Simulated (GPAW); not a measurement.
# CuAu3 (Pm-3m) in GPAW: equation of state

Aim: energy against volume of CuAu3 in PBE, for its equilibrium volume and stiffness.

All numbers are computed with GPAW 26.7.0; they aren't measurements. Logs are shortened: lines on timing, memory, paths and dates and some standing lists are left out, and cuts for length are marked. The log counts tension as positive stress, the text compression.

### Step 1. Starting point

The structure is cubic, space group Pm-3m (No. 221). Conventional cell: a = 3.980 Å, b = 3.980 Å, c = 3.980 Å, α = 90.00°, β = 90.00°, γ = 90.00°. Au (site symmetry 4/mmm) has 8 Au at 2.81 Å and 4 Cu at 2.81 Å as nearest neighbours. Cu (site symmetry m-3m) has 12 Au at 2.81 Å as nearest neighbours.

### Step 2. Equation of state, PBE

run.py

```python
from ase import Atoms
from ase.eos import EquationOfState
from ase.io import Trajectory
from ase.units import GPa
from gpaw import GPAW, PW

atoms = Atoms(['Au', 'Au', 'Au', 'Cu'],
              cell=[[3.98, 0.0, 0.0],
                    [0.0, 3.98, 0.0],
                    [0.0, 0.0, 3.98]],
              scaled_positions=[[0.5, 0.5, 0.0],
                                [0.5, 0.0, 0.5],
                                [0.0, 0.5, 0.5],
                                [0.0, 0.0, 0.0]],
              pbc=True)

traj = Trajectory('eos.traj', 'w')
volumes, energies = [], []
for x in [0.94, 0.96, 0.98, 1.0, 1.02, 1.04, 1.06]:
    a = atoms.copy()
    a.set_cell(atoms.cell * x**(1 / 3), scale_atoms=True)
    calc = GPAW(mode=PW(600),
                xc='PBE',
                kpts={'size': (7, 7, 7), 'gamma': True},
                occupations={'name': 'fermi-dirac', 'width': 0.05},
                nbands=42,
                convergence={'density': 1e-05, 'energy': 1e-05},
                maxiter=150,
                txt=f'eos-{x:.2f}.txt')
    a.calc = calc
    energies.append(a.get_potential_energy(force_consistent=True))
    volumes.append(a.get_volume())
    p = -a.get_stress()[:3].mean() / GPa
    calc.write(f'eos-{x:.2f}.gpw')
    traj.write(a)
    print(f'{x:.2f} {volumes[-1]:10.4f} A^3 {energies[-1]:14.6f} eV {p:9.3f} GPa', flush=True)

v0, e0, B = EquationOfState(volumes, energies, eos='birchmurnaghan').fit()
print(f'V0 = {v0:.4f} A^3, E0 = {e0:.6f} eV, B0 = {B / GPa:.2f} GPa')
```

Potentials or basis: GPAW PAW data sets (gpaw-data 1.2.1), pw.

Run with:

```console
> OMP_NUM_THREADS=1 python run.py
```

Standard output:

```text
__  _  _
 | _ |_)|_||  |
 |__||  | ||/\| - 26.7.0

Input parameters:
  mode=PW(ecut=600.0),
  convergence={'density': 1e-05, 'energy': 1e-05},
  kpts=MonkhorstPack(size=(7, 7, 7), gamma=True),
  maxiter=150,
  nbands=42,
  occupations=Occupations(name='fermi-dirac', width=0.05),
  xc=XC(name='PBE')

Diagonalizing LCAO Hamiltonian
Converting LCAO to pw mode
   .---------.
  /|         |
 * |         |
 |Au         |
 | |         |
 | .--Au-----.
 |/    Au   /
 Cu--------*

Atoms  # Å, Bohr magnetons
|   | symbol |        x |        y |        z |    initial magnetic moments |
|---|--------|----------|----------|----------|-----------------------------|
| 0 |     Au | 1.949376 | 1.949376 | 0.000000 | ( 0.0000,  0.0000,  0.0000) |
| 1 |     Au | 1.949376 | 0.000000 | 1.949376 | ( 0.0000,  0.0000,  0.0000) |
| 2 |     Au | 0.000000 | 1.949376 | 1.949376 | ( 0.0000,  0.0000,  0.0000) |
| 3 |     Cu | 0.000000 | 0.000000 | 0.000000 | ( 0.0000,  0.0000,  0.0000) |

Unit cell  # Å
| periodic |        x |        y |        z |  lengths |    angles |
|----------|----------|----------|----------|----------|-----------|
|      yes | 3.898753 | 0.000000 | 0.000000 | 3.898753 | 90.000000 |
|      yes | 0.000000 | 3.898753 | 0.000000 | 3.898753 | 90.000000 |
|      yes | 0.000000 | 0.000000 | 3.898753 | 3.898753 | 90.000000 |

Number of symmetries: 48
Symmetry operations  # r_c * U_cc + t_c -> r_c
|    | kind |            matrix            |
|----|------|------------------------------|
|  0 |  E   |  1, 0, 0,  0, 1, 0,  0, 0, 1 |
|  1 |  σ   |  1, 0, 0,  0, 1, 0,  0, 0,-1 |
|  2 |  σ   |  1, 0, 0,  0, 0, 1,  0, 1, 0 |
|  3 |  C4  |  1, 0, 0,  0, 0, 1,  0,-1, 0 |
|  4 |  C4  |  1, 0, 0,  0, 0,-1,  0, 1, 0 |
|  5 |  σ   |  1, 0, 0,  0, 0,-1,  0,-1, 0 |
|  6 |  σ   |  1, 0, 0,  0,-1, 0,  0, 0, 1 |
|  7 |  C2  |  1, 0, 0,  0,-1, 0,  0, 0,-1 |
|  8 |  σ   |  0, 1, 0,  1, 0, 0,  0, 0, 1 |
|  9 |  C2  |  0, 1, 0,  1, 0, 0,  0, 0,-1 |
| 10 |  C3  |  0, 1, 0,  0, 0, 1,  1, 0, 0 |
| 11 |  S6  |  0, 1, 0,  0, 0, 1, -1, 0, 0 |
| 12 |  S6  |  0, 1, 0,  0, 0,-1,  1, 0, 0 |
| 13 |  C3  |  0, 1, 0,  0, 0,-1, -1, 0, 0 |
| 14 |  C4  |  0, 1, 0, -1, 0, 0,  0, 0, 1 |
| 15 |  S4  |  0, 1, 0, -1, 0, 0,  0, 0,-1 |
| 16 |  C3  |  0, 0, 1,  1, 0, 0,  0, 1, 0 |
| 17 |  S6  |  0, 0, 1,  1, 0, 0,  0,-1, 0 |
| 18 |  σ   |  0, 0, 1,  0, 1, 0,  1, 0, 0 |
| 19 |  C4  |  0, 0, 1,  0, 1, 0, -1, 0, 0 |
| 20 |  C2  |  0, 0, 1,  0,-1, 0,  1, 0, 0 |
| 21 |  S4  |  0, 0, 1,  0,-1, 0, -1, 0, 0 |
| 22 |  S6  |  0, 0, 1, -1, 0, 0,  0, 1, 0 |
| 23 |  C3  |  0, 0, 1, -1, 0, 0,  0,-1, 0 |
| 24 |  S6  |  0, 0,-1,  1, 0, 0,  0, 1, 0 |
| 25 |  C3  |  0, 0,-1,  1, 0, 0,  0,-1, 0 |
| 26 |  C4  |  0, 0,-1,  0, 1, 0,  1, 0, 0 |
| 27 |  σ   |  0, 0,-1,  0, 1, 0, -1, 0, 0 |
| 28 |  S4  |  0, 0,-1,  0,-1, 0,  1, 0, 0 |
| 29 |  C2  |  0, 0,-1,  0,-1, 0, -1, 0, 0 |
| 30 |  C3  |  0, 0,-1, -1, 0, 0,  0, 1, 0 |
| 31 |  S6  |  0, 0,-1, -1, 0, 0,  0,-1, 0 |
| 32 |  C4  |  0,-1, 0,  1, 0, 0,  0, 0, 1 |
| 33 |  S4  |  0,-1, 0,  1, 0, 0,  0, 0,-1 |
| 34 |  S6  |  0,-1, 0,  0, 0, 1,  1, 0, 0 |
| 35 |  C3  |  0,-1, 0,  0, 0, 1, -1, 0, 0 |
| 36 |  C3  |  0,-1, 0,  0, 0,-1,  1, 0, 0 |
| 37 |  S6  |  0,-1, 0,  0, 0,-1, -1, 0, 0 |
| 38 |  σ   |  0,-1, 0, -1, 0, 0,  0, 0, 1 |
| 39 |  C2  |  0,-1, 0, -1, 0, 0,  0, 0,-1 |
| 40 |  σ   | -1, 0, 0,  0, 1, 0,  0, 0, 1 |
| 41 |  C2  | -1, 0, 0,  0, 1, 0,  0, 0,-1 |
| 42 |  C2  | -1, 0, 0,  0, 0, 1,  0, 1, 0 |
| 43 |  S4  | -1, 0, 0,  0, 0, 1,  0,-1, 0 |
| 44 |  S4  | -1, 0, 0,  0, 0,-1,  0, 1, 0 |
| 45 |  C2  | -1, 0, 0,  0, 0,-1,  0,-1, 0 |
| 46 |  C2  | -1, 0, 0,  0,-1, 0,  0, 0, 1 |
| 47 |  i   | -1, 0, 0,  0,-1, 0,  0, 0,-1 |

BZ-sampling:
  Number of BZ points: 343
  Number of IBZ points: 20

  Monkhorst-Pack size: [7, 7, 7]
  Monkhorst-Pack shift: [0, 0, 0]

K-points  # in reciprocal-cell coordinates
|     |                                coordinates |     weight |
|-----|--------------------------------------------|------------|
|   0 | (  0.00000000,   0.00000000,   0.00000000) | 0.00291545 |
|   1 | (  0.14285714,   0.00000000,   0.00000000) | 0.01749271 |
|   2 | (  0.14285714,   0.14285714,   0.00000000) | 0.03498542 |
|   3 | (  0.14285714,   0.14285714,   0.14285714) | 0.02332362 |
|   4 | (  0.28571429,   0.00000000,   0.00000000) | 0.01749271 |
|   5 | (  0.28571429,   0.14285714,   0.00000000) | 0.06997085 |
|   6 | (  0.28571429,   0.14285714,   0.14285714) | 0.06997085 |
|   7 | (  0.28571429,   0.28571429,   0.00000000) | 0.03498542 |
|   8 | (  0.28571429,   0.28571429,   0.14285714) | 0.06997085 |
|   9 | (  0.28571429,   0.28571429,   0.28571429) | 0.02332362 |
| ... |                                            |            |
|  19 | (  0.42857143,   0.42857143,   0.42857143) | 0.02332362 |

Plane wave coefficients: 1991
Cutoff: 600.0 eV

Spin-components: 1 (collinear spins)
Bands:           42
Projectors:      24
Spin-degeneracy: 2
Datatype:        complex128

Parallelization:
  kpt:    1
  domain: 1
  band:   1

Density:
  Valence electrons: 44.0
  Components: 1
  Grid points: [24 24 24]
  Charge: 0.0  # |e|

Potential:
  Grid points: [24 24 24]

species:
  Au:
    name:    Gold
    Z:       79.0
    valence: 11
    core:    68
    charge:  0.0  # [|e|]
    compensation charges:
      type: gauss
      rc: 0.42  # [Å]
      lmax: 2
    cutoffs:
      filter: 2.33  # [Å]
      core: 2.81  # [Å]
    projectors
    | kind |    occ | energy [eV] | rcut [Å] |
    |------|--------|-------------|----------|
    |   6s |  1.000 |      -5.728 |    1.323 |
    |   6p |  0.000 |      -0.775 |    1.323 |
    |   5d | 10.000 |      -6.891 |    1.323 |
    |    s |        |      21.484 |    1.323 |
    |    p |        |      26.436 |    1.323 |
    |    d |        |      20.321 |    1.323 |

    Using partial waves for Au as LCAO basis

  Cu:
    name:    Copper
    Z:       29.0
    valence: 11
    core:    18
    charge:  0.0  # [|e|]
    compensation charges:
      type: gauss
      rc: 0.33  # [Å]
      lmax: 2
    cutoffs:
      filter: 2.06  # [Å]
      core: 2.43  # [Å]
    projectors
    | kind |    occ | energy [eV] | rcut [Å] |
    |------|--------|-------------|----------|
    |   4s |  1.000 |      -4.609 |    1.164 |
    |   4p |  0.000 |      -0.698 |    1.164 |
    |   3d | 10.000 |      -5.039 |    1.058 |
    |    s |        |      22.603 |    1.164 |
    |    p |        |      26.513 |    1.164 |
    |    d |        |      22.172 |    1.058 |

    Using partial waves for Cu as LCAO basis

Reference energy: -1594816.265169  # eV

eigensolver:
  PPCG
  Converge bands: occupied
  niter=2

density mixing:
  MSR1-Mixer
  Pratt-step length: 0.05
  Maximum mixing coefficient: 0.75
  Old densities: 10
  SVD Regularization: 0.005
  Good broyden scale: 1.0
  Trust region scale: 1.0
  Backstep threshold: 4.0
  History deletion threshold: 6.0
  Fourier metric: weight=20.0, sigma=0.015

occupation numbers:
  Fermi-Dirac:
    width: 0.0500  # eV

poisson solver:
  ecut: 4800.0  # eV

xc functional:
  name: PBE with 2 nearest neighbor stencil

convergence criteria:
- Maximum integral of absolute [dens]ity change: 1e-05 electrons / valence electron
- Maximum [total energy] change in last 3 cyles: 1e-05 eV / valence electron
- Maximum integral of absolute [eigenst]ate change: 4e-08 eV^2 / valence electron
maximum number of iterations: 150

SCF iterations
|iter     | |      energy | eigst |  dens |
|---------|-|-------------|-------|-------|
|iter:   1| |  -14.169485 | +0.15 |       |
|iter:   2| |  -13.944260 | -2.00 | -1.08 |
|iter:   3| |  -13.517104 | -1.37 | -1.10 |
|iter:   4| |  -13.585039 | -1.59 | -1.35 |
|iter:   5| |  -12.741885 | -2.24 | -1.56 |
|iter:   6| |  -12.729226 | -2.90 | -2.06 |
|iter:   7| |  -12.709470 | -3.80 | -2.20 |
|iter:   8| |  -12.708407 | -4.82 | -2.82 |
|iter:   9| |  -12.708402 | -6.86 | -3.96 |
|iter:  10| |  -12.708402c| -7.98c| -4.38 |
|iter:  11| |  -12.708402c| -8.36c| -5.09c|

Converged in 11 steps
Energy contributions relative to reference atoms: (reference = -1594816.265169)

Energy contributions:
  Kinetic:          -2.045211
  Coulomb:          -0.331175
  Zero:              0.586147
  External:          0.000000
  Xc:              -10.912570
  Entropy:          -0.011186
  Spinorbit:         0.000000
  ----------------------------
  Free energy:     -12.713995
  Extrapolated:    -12.708402

dipole moment: (-21.766623, -21.766623, -21.766623)  # |e|*Ang

Fermi level: 10.775
Eigenvalues  # (at kpt = [0.000, 0.000, 0.000])
| band index |      eig [eV] | occ [0-2] |
|------------|---------------|-----------|
|          0 |         0.186 |     2.000 |
|        ... |               |           |
|         13 |         9.006 |     2.000 |
|         14 |         9.006 |     2.000 |
|         15 |         9.219 |     2.000 |
|         16 |         9.219 |     2.000 |
|         17 |         9.219 |     2.000 |
|         18 |         9.240 |     2.000 |
[... 8 lines left out ...]
|         27 |        21.071 |     0.000 |
|         28 |        21.071 |     0.000 |
|        ... |               |           |
|         41 |        31.909 |     0.000 |

No gap
No difference between direct/indirect transitions

Stress tensor  # eV/Ang^3
|         x |         y |         z |
|-----------|-----------|-----------|
| -0.152946 |  0.000000 |  0.000000 |
|  0.000000 | -0.152946 |  0.000000 |
|  0.000000 |  0.000000 | -0.152946 |

# Writing to eos-0.94.gpw (mode='')
```

Run time: 5.8 min. Hardware: 1 thread of Intel Xeon at 2.70GHz, shared host; peak memory 0.34 GiB.

What came out:

* Equilibrium volume: 16.76 Å³/atom (rough: see the caveat)
* Bulk modulus: 138 GPa (rough)

Energy against volume, from the lowest point:
```csv
volume (Å³/atom),energy (meV/atom)
14.816,129.96
15.131,86.96
15.446,53.97
15.761,29.78
16.076,13.33
16.392,3.69
16.707,0.00
```

Caveat: with these Cu and Au data sets, volumes or pressures lay over 1.5 % or 2 GPa off other programs in two to four cells of ten; the minimum lies near or beyond the end of the volumes run.
